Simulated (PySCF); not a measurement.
**AtO with other numerical set-ups**

Which parts of the numerical set-up matter for AtO? Each run edits the base script.

Method: each script names its method and basis; program: PySCF 2.14.0.

1 further run of the same task is left out (it didn't finish).

## 1. The starting structure

AtO: 2 atoms, charge 0, spin multiplicity 2.

Bond lengths: At1–O2 1.924 Å.

## 2. The base run

input.py

```python
from pyscf import gto, dft

mol = gto.M(
    atom='At 0 0 0; O 0 0 1.924',
    basis='jorge-dzp-dkh',
    charge=0,
    spin=1,
    verbose=4,
)
mf = dft.UKS(mol, xc='m062x')
mf = mf.sfx2c1e()
mf.kernel()
mf.dip_moment()
print('orbital energies (hartree):', [e[max(0, n-3):n+3].round(4) for e, n in zip(mf.mo_energy, mol.nelec)])
```

Run with:

```sh
> OMP_NUM_THREADS=1 python input.py
```

What it wrote:

```text
PySCF version 2.14.0

[INPUT] verbose = 4
[INPUT] num. atoms = 2
[INPUT] num. electrons = 93
[INPUT] charge = 0
[INPUT] spin (= nelec alpha-beta = 2S) = 1
[INPUT] symmetry False subgroup None
[INPUT] Mole.unit = angstrom
[INPUT] Symbol           X                Y                Z      unit          X                Y                Z       unit  Magmom
[INPUT]  1 At     0.000000000000   0.000000000000   0.000000000000 AA    0.000000000000   0.000000000000   0.000000000000 Bohr   0.0
[INPUT]  2 O      0.000000000000   0.000000000000   1.924000000000 AA    0.000000000000   0.000000000000   3.635833063663 Bohr   0.0

nuclear repulsion = 187.027288682744
number of shells = 28
number of NR pGTOs = 175
number of NR cGTOs = 78
basis = jorge-dzp-dkh
ecp = {}

******** <class 'pyscf.x2c.sfx2c1e.sfX2C1eUKS'> ********
method = sfX2C1eUKS
initial guess = minao
damping factor = 0
level_shift factor = 0
DIIS = <class 'pyscf.scf.diis.CDIIS'>
diis_start_cycle = 1
diis_space = 8
diis_damp = 0
SCF conv_tol = 1e-09
SCF conv_tol_grad = None
SCF max_cycles = 50
direct_scf = True
direct_scf_tol = 1e-13
number electrons alpha = 47  beta = 46
XC library pyscf.dft.libxc version 7.0.0
    S. Lehtola, C. Steigemann, M. J.T. Oliveira, and M. A.L. Marques.,  SoftwareX 7, 1–5 (2018)
XC functionals = m062x
    Y. Zhao and D. G. Truhlar.,  Theor. Chem. Acc. 120, 215 (2008)
    Y. Zhao and D. G. Truhlar.,  Theor. Chem. Acc. 120, 215 (2008)
radial grids:
    Treutler-Ahlrichs [JCP 102, 346 (1995); DOI:10.1063/1.469408] (M4) radial grids

becke partition: Becke, JCP 88, 2547 (1988); DOI:10.1063/1.454033
pruning grids: <function nwchem_prune>
grids dens level: 3
symmetrized grids: False
atomic radii adjust function: <function treutler_atomic_radii_adjust>
small_rho_cutoff = 0

******** <class 'pyscf.x2c.sfx2c1e.SpinFreeX2CHelper'> ********
approx = 1e
xuncontract = 1
Set gradient conv threshold to 3.16228e-05
tot grids = 38096
init E= -22934.9531595736
[... the frontier-level lines of each cycle are left out ...]

cycle= 1 E= -22939.7538285223  delta_E= -4.8  |g|= 0.574  |ddm|=  1.9
cycle= 2 E= -22939.5970448317  delta_E= 0.157  |g|= 0.745  |ddm|= 1.14
cycle= 3 E= -22939.8297904252  delta_E= -0.233  |g|= 0.18  |ddm|= 0.904
cycle= 4 E= -22939.8444860904  delta_E= -0.0147  |g|= 0.0354  |ddm|= 0.215
cycle= 5 E= -22939.8458200927  delta_E= -0.00133  |g|= 0.0245  |ddm|= 0.0741
cycle= 6 E= -22939.847034696  delta_E= -0.00121  |g|= 0.0159  |ddm|= 0.0792
cycle= 7 E= -22939.8480234703  delta_E= -0.000989  |g|= 0.00618  |ddm|= 0.105
cycle= 8 E= -22939.8482522623  delta_E= -0.000229  |g|= 0.00272  |ddm|= 0.0666
cycle= 9 E= -22939.8482593883  delta_E= -7.13e-06  |g|= 0.00159  |ddm|= 0.00803
cycle= 10 E= -22939.8482628663  delta_E= -3.48e-06  |g|= 0.000197  |ddm|= 0.0089
[... 11 lines of further cycles left out ...]
cycle= 22 E= -22939.8482593052  delta_E= 2.01e-06  |g|= 0.00026  |ddm|= 0.0417
cycle= 23 E= -22939.8482552521  delta_E= 4.05e-06  |g|= 0.00205  |ddm|= 0.11
cycle= 24 E= -22939.8482565289  delta_E= -1.28e-06  |g|= 0.00143  |ddm|= 0.0278
cycle= 25 E= -22939.8482574996  delta_E= -9.71e-07  |g|= 0.000887  |ddm|= 0.0282
cycle= 26 E= -22939.8482585054  delta_E= -1.01e-06  |g|= 0.000408  |ddm|= 0.031
cycle= 27 E= -22939.8482569312  delta_E= 1.57e-06  |g|= 0.00148  |ddm|= 0.0833
cycle= 28 E= -22939.8482583261  delta_E= -1.39e-06  |g|= 0.000177  |ddm|= 0.0677
cycle= 29 E= -22939.8482582005  delta_E= 1.26e-07  |g|= 1.82e-05  |ddm|= 0.0172
cycle= 30 E= -22939.8482581934  delta_E= 7.13e-09  |g|= 9.09e-06  |ddm|= 0.00434
cycle= 31 E= -22939.8482581935  delta_E= -5.82e-11  |g|= 6.03e-06  |ddm|= 0.000133
Extra cycle  E= -22939.8482581935  delta_E= -2.18e-11  |g|= 7.83e-06  |ddm|= 1.61e-05
converged SCF energy = -22939.8482581935  <S^2> = 0.75856474  2S+1 = 2.0085465
Dipole moment(X, Y, Z, Debye): -0.00000,  0.00000, -2.79432
orbital energies (hartree): [array([-0.457 , -0.336 , -0.3168, -0.0316,  0.2625,  0.3269]), array([-0.4323, -0.3734, -0.3056, -0.1049, -0.0193,  0.266 ])]
```

Run time: 17 s. Hardware: 1 thread of Intel Xeon Platinum 8559C, shared host; peak memory 0.29 GiB.

In short: E(SCF) = -22939.848258 Eh, ⟨S²⟩ = 0.759, μ = 2.79 D.

The bond length is a typed value, not an optimised one.

## 3. Cartesian functions on

Run 1 changes Cartesian functions: off → on.

input.py, as its differences from that of step 2:

```diff
@@ -7,2 +7,3 @@
     spin=1,
+    cart=True,
     verbose=4,
```

Run with:

```sh
> OMP_NUM_THREADS=1 python input.py
```

What it wrote:

```text
[... 9 set-up lines left out, the same as in an earlier log ...]
[INPUT] Cartesian GTO integrals (6d 10f)
[... 6 set-up lines left out, the same as in an earlier log ...]
number of NR pGTOs = 200
number of NR cGTOs = 89
[... 38 set-up lines left out, the same as in an earlier log ...]
init E= -22938.2503432844
[... the frontier-level lines of each cycle are left out ...]

cycle= 1 E= -22941.0336144246  delta_E= -2.78  |g|= 0.593  |ddm|= 3.01
cycle= 2 E= -22940.8022771301  delta_E= 0.231  |g|= 0.874  |ddm|= 1.48
cycle= 3 E= -22941.1352965385  delta_E= -0.333  |g|= 0.141  |ddm|=  1.1
cycle= 4 E= -22941.1436649531  delta_E= -0.00837  |g|= 0.0372  |ddm|= 0.189
cycle= 5 E= -22941.1447112548  delta_E= -0.00105  |g|= 0.0249  |ddm|= 0.0685
cycle= 6 E= -22941.1458166982  delta_E= -0.00111  |g|= 0.0179  |ddm|= 0.0738
cycle= 7 E= -22941.1471300441  delta_E= -0.00131  |g|= 0.00781  |ddm|= 0.129
cycle= 8 E= -22941.1475548349  delta_E= -0.000425  |g|= 0.00349  |ddm|= 0.092
cycle= 9 E= -22941.1475776649  delta_E= -2.28e-05  |g|= 0.00246  |ddm|= 0.0139
cycle= 10 E= -22941.1475956715  delta_E= -1.8e-05  |g|= 0.000536  |ddm|= 0.0251
[... 8 lines of further cycles left out ...]
cycle= 19 E= -22941.1475955414  delta_E= 3.52e-07  |g|= 3.3e-05  |ddm|= 0.00761
cycle= 20 E= -22941.1475946513  delta_E= 8.9e-07  |g|= 5.92e-05  |ddm|= 0.0225
cycle= 21 E= -22941.1475945841  delta_E= 6.72e-08  |g|= 7.33e-05  |ddm|= 0.00197
cycle= 22 E= -22941.1475938918  delta_E= 6.92e-07  |g|= 0.000181  |ddm|= 0.0264
cycle= 23 E= -22941.1475937895  delta_E= 1.02e-07  |g|= 0.000251  |ddm|= 0.00494
cycle= 24 E= -22941.1475936861  delta_E= 1.03e-07  |g|= 0.000238  |ddm|= 0.00924
cycle= 25 E= -22941.1475936549  delta_E= 3.11e-08  |g|= 0.000205  |ddm|= 0.00676
cycle= 26 E= -22941.1475936657  delta_E= -1.07e-08  |g|= 0.000102  |ddm|= 0.00605
cycle= 27 E= -22941.1475936725  delta_E= -6.85e-09  |g|= 3.57e-05  |ddm|= 0.00121
cycle= 28 E= -22941.1475936733  delta_E= -7.89e-10  |g|= 1.69e-06  |ddm|= 0.000378
Extra cycle  E= -22941.1475936733  delta_E=    0  |g|= 1.29e-06  |ddm|= 5.28e-06
converged SCF energy = -22941.1475936733  <S^2> = 0.75938626  2S+1 = 2.0093643
Dipole moment(X, Y, Z, Debye):  0.00000,  0.00000, -3.07681
orbital energies (hartree): [array([-0.4527, -0.3358, -0.3166, -0.0322,  0.206 ,  0.3229]), array([-0.4283, -0.3678, -0.305 , -0.1003, -0.0197,  0.2055])]
```

Wall time 18 s (1 thread of Intel Xeon Platinum 8559C, shared host); peak memory 0.34 GiB.

Result: E(SCF) = -22941.147594 Eh (-35.3567 eV from the base), ⟨S²⟩ = 0.759, μ = 3.08 D.

## 4. Def2-tzvp (core potential on, X2C off)

Run 2 changes basis set: jorge-dzp-dkh → def2-tzvp; core potential: off → on; spin-free X2C: on → off. The core potential changes with it: totals don't compare.

input.py, as its differences from that of step 2:

```diff
@@ -4,3 +4,4 @@
     atom='At 0 0 0; O 0 0 1.924',
-    basis='jorge-dzp-dkh',
+    basis='def2-tzvp',
+    ecp={'At': 'def2-tzvp'},
     charge=0,
@@ -10,3 +11,2 @@
 mf = dft.UKS(mol, xc='m062x')
-mf = mf.sfx2c1e()
 mf.kernel()
```

Run with:

```sh
> OMP_NUM_THREADS=1 python input.py
```

What it wrote:

```text
[... 4 set-up lines left out, the same as in an earlier log ...]
[INPUT] num. electrons = 33
[... 8 set-up lines left out, the same as in an earlier log ...]
nuclear repulsion = 55.0080260831601
number of shells = 27
number of NR pGTOs = 141
number of NR cGTOs = 81
basis = def2-tzvp
ecp = {'At': 'def2-tzvp'}
[... 1 set-up line left out, the same as in an earlier log ...]
******** <class 'pyscf.dft.uks.UKS'> ********
method = UKS
[... 12 set-up lines left out, the same as in an earlier log ...]
number electrons alpha = 17  beta = 16
[... 16 set-up lines left out, the same as in an earlier log ...]
init E= -300.231229986799
[... the frontier-level lines of each cycle are left out ...]

cycle= 1 E= -336.077594271045  delta_E= -35.8  |g|= 2.02  |ddm|= 8.61
cycle= 2 E= -335.725032285244  delta_E= 0.353  |g|= 2.27  |ddm|= 5.47
cycle= 3 E= -337.269475274503  delta_E= -1.54  |g|= 0.73  |ddm|=  2.3
cycle= 4 E= -337.438879355247  delta_E= -0.169  |g|= 0.341  |ddm|= 0.696
cycle= 5 E= -337.482953917943  delta_E= -0.0441  |g|= 0.0394  |ddm|= 0.231
cycle= 6 E= -337.483524213036  delta_E= -0.00057  |g|= 0.0139  |ddm|= 0.0329
cycle= 7 E= -337.483644784352  delta_E= -0.000121  |g|= 0.00483  |ddm|= 0.0198
cycle= 8 E= -337.483707315431  delta_E= -6.25e-05  |g|= 0.00396  |ddm|= 0.0153
cycle= 9 E= -337.483768220407  delta_E= -6.09e-05  |g|= 0.00225  |ddm|= 0.021
cycle= 10 E= -337.483799774769  delta_E= -3.16e-05  |g|= 0.00117  |ddm|= 0.0215
cycle= 11 E= -337.483804793321  delta_E= -5.02e-06  |g|= 0.00051  |ddm|= 0.00739
cycle= 12 E= -337.48380644545  delta_E= -1.65e-06  |g|= 0.000275  |ddm|= 0.00403
cycle= 13 E= -337.483806915888  delta_E= -4.7e-07  |g|= 0.000145  |ddm|= 0.00252
cycle= 14 E= -337.483806989974  delta_E= -7.41e-08  |g|= 1.95e-05  |ddm|= 0.0014
cycle= 15 E= -337.48380699155  delta_E= -1.58e-09  |g|= 1.15e-05  |ddm|= 0.000141
cycle= 16 E= -337.483806992372  delta_E= -8.22e-10  |g|= 1.02e-05  |ddm|= 6.15e-05
Extra cycle  E= -337.483806993043  delta_E= -6.72e-10  |g|= 1.02e-05  |ddm|= 4.12e-05
converged SCF energy = -337.483806993043  <S^2> = 0.76411657  2S+1 = 2.0140671
Dipole moment(X, Y, Z, Debye): -0.00000, -0.00000, -2.94413
orbital energies (hartree): [array([-0.4504, -0.3357, -0.3144, -0.0417,  0.1738,  0.1764]), array([-0.4301, -0.3701, -0.3031, -0.1165, -0.0327,  0.1638])]
```

Wall time 8.3 s (1 thread of Intel Xeon Platinum 8559C, shared host).

Outcome: E(SCF) = -337.483807 Eh, ⟨S²⟩ = 0.764, μ = 2.94 D.

## 5. Spin-free X2C off

Run 3 changes spin-free X2C: on → off.

input.py, as its differences from that of step 2:

```diff
@@ -10,3 +10,2 @@
 mf = dft.UKS(mol, xc='m062x')
-mf = mf.sfx2c1e()
 mf.kernel()
```

Run with:

```sh
> OMP_NUM_THREADS=1 python input.py
```

What it wrote:

```text
[... 51 set-up lines left out, the same as in an earlier log ...]
init E= -16087.4143061193
[... the frontier-level lines of each cycle are left out ...]

cycle= 1 E= -20744.7191659923  delta_E= -4.66e+03  |g|= 20.5  |ddm|= 13.9
cycle= 2 E= -20744.9371609363  delta_E= -0.218  |g|= 2.53  |ddm|= 5.93
cycle= 3 E= -20744.3944062899  delta_E= 0.543  |g|= 2.15  |ddm|= 5.59
cycle= 4 E= -20746.0733070035  delta_E= -1.68  |g|= 0.503  |ddm|= 3.27
cycle= 5 E= -20746.1711825146  delta_E= -0.0979  |g|= 0.109  |ddm|= 0.652
cycle= 6 E= -20746.1766878656  delta_E= -0.00551  |g|= 0.0176  |ddm|= 0.151
cycle= 7 E= -20746.1774226039  delta_E= -0.000735  |g|= 0.0112  |ddm|= 0.072
cycle= 8 E= -20746.1777321915  delta_E= -0.00031  |g|= 0.00788  |ddm|= 0.047
cycle= 9 E= -20746.1778902565  delta_E= -0.000158  |g|= 0.00223  |ddm|= 0.0499
cycle= 10 E= -20746.1778979751  delta_E= -7.72e-06  |g|= 0.000315  |ddm|= 0.0137
[... 8 lines of further cycles left out ...]
cycle= 19 E= -20746.1778967073  delta_E= 1.23e-06  |g|= 6.59e-05  |ddm|= 0.0287
cycle= 20 E= -20746.1778966953  delta_E= 1.19e-08  |g|= 6.36e-05  |ddm|= 0.000347
cycle= 21 E= -20746.1778966011  delta_E= 9.42e-08  |g|= 3.88e-05  |ddm|= 0.00281
cycle= 22 E= -20746.1778956604  delta_E= 9.41e-07  |g|= 0.000202  |ddm|= 0.0458
cycle= 23 E= -20746.1778956605  delta_E= -8.37e-11  |g|= 0.000207  |ddm|= 0.000346
cycle= 24 E= -20746.1778956745  delta_E= -1.4e-08  |g|= 0.000173  |ddm|= 0.000211
cycle= 25 E= -20746.1778956701  delta_E= 4.4e-09  |g|= 0.000137  |ddm|= 0.00304
cycle= 26 E= -20746.1778956701  delta_E= 8.37e-11  |g|= 6.46e-05  |ddm|= 0.00558
cycle= 27 E= -20746.1778956733  delta_E= -3.26e-09  |g|= 7.72e-06  |ddm|= 0.00111
cycle= 28 E= -20746.1778956734  delta_E= -8.37e-11  |g|= 1.32e-06  |ddm|= 0.000221
Extra cycle  E= -20746.1778956734  delta_E= -1.09e-11  |g|= 9.41e-07  |ddm|= 5.09e-06
converged SCF energy = -20746.1778956734  <S^2> = 0.75595168  2S+1 = 2.0059429
Dipole moment(X, Y, Z, Debye): -0.00000,  0.00000, -0.79357
orbital energies (hartree): [array([-0.4282, -0.3919, -0.3719, -0.0701,  0.3073,  0.3143]), array([-0.4333, -0.4233, -0.3583, -0.1467, -0.0619,  0.3161])]
```

Run time: 15 s. Hardware: 1 thread of Intel Xeon Platinum 8559C, shared host.

The spin-free X2C (off) was meant as a poor choice, so the numbers below may not describe AtO as the base run means it. Outcome: E(SCF) = -20746.177896 Eh, ⟨S²⟩ = 0.756, μ = 0.79 D.

No relativity is included for the heavy element.

## 6. Side by side

```csv
run,E(SCF) (hartree),from base (eV),cycles,"gap, α spin (eV)",SCF dipole (D),functions
base,-22939.848258,0,31,7.76,2.79,78
Cartesian functions on,-22941.147594,-35.3567,28,7.74,3.08,89
"def2-tzvp (core potential on, X2C off)",-337.483807,not comparable,16,7.42,2.94,81
spin-free X2C off (poor choice),-20746.177896,not comparable,28,8.21,0.79,78
```

Wall time on 1 thread of Intel Xeon Platinum 8559C, shared host, start-up included: base 17 s; Cartesian functions on 18 s; def2-tzvp (core potential on, X2C off) 8.3 s; spin-free X2C off (poor choice) 15 s.

Rows marked «poor choice» come from settings spoiled on purpose.
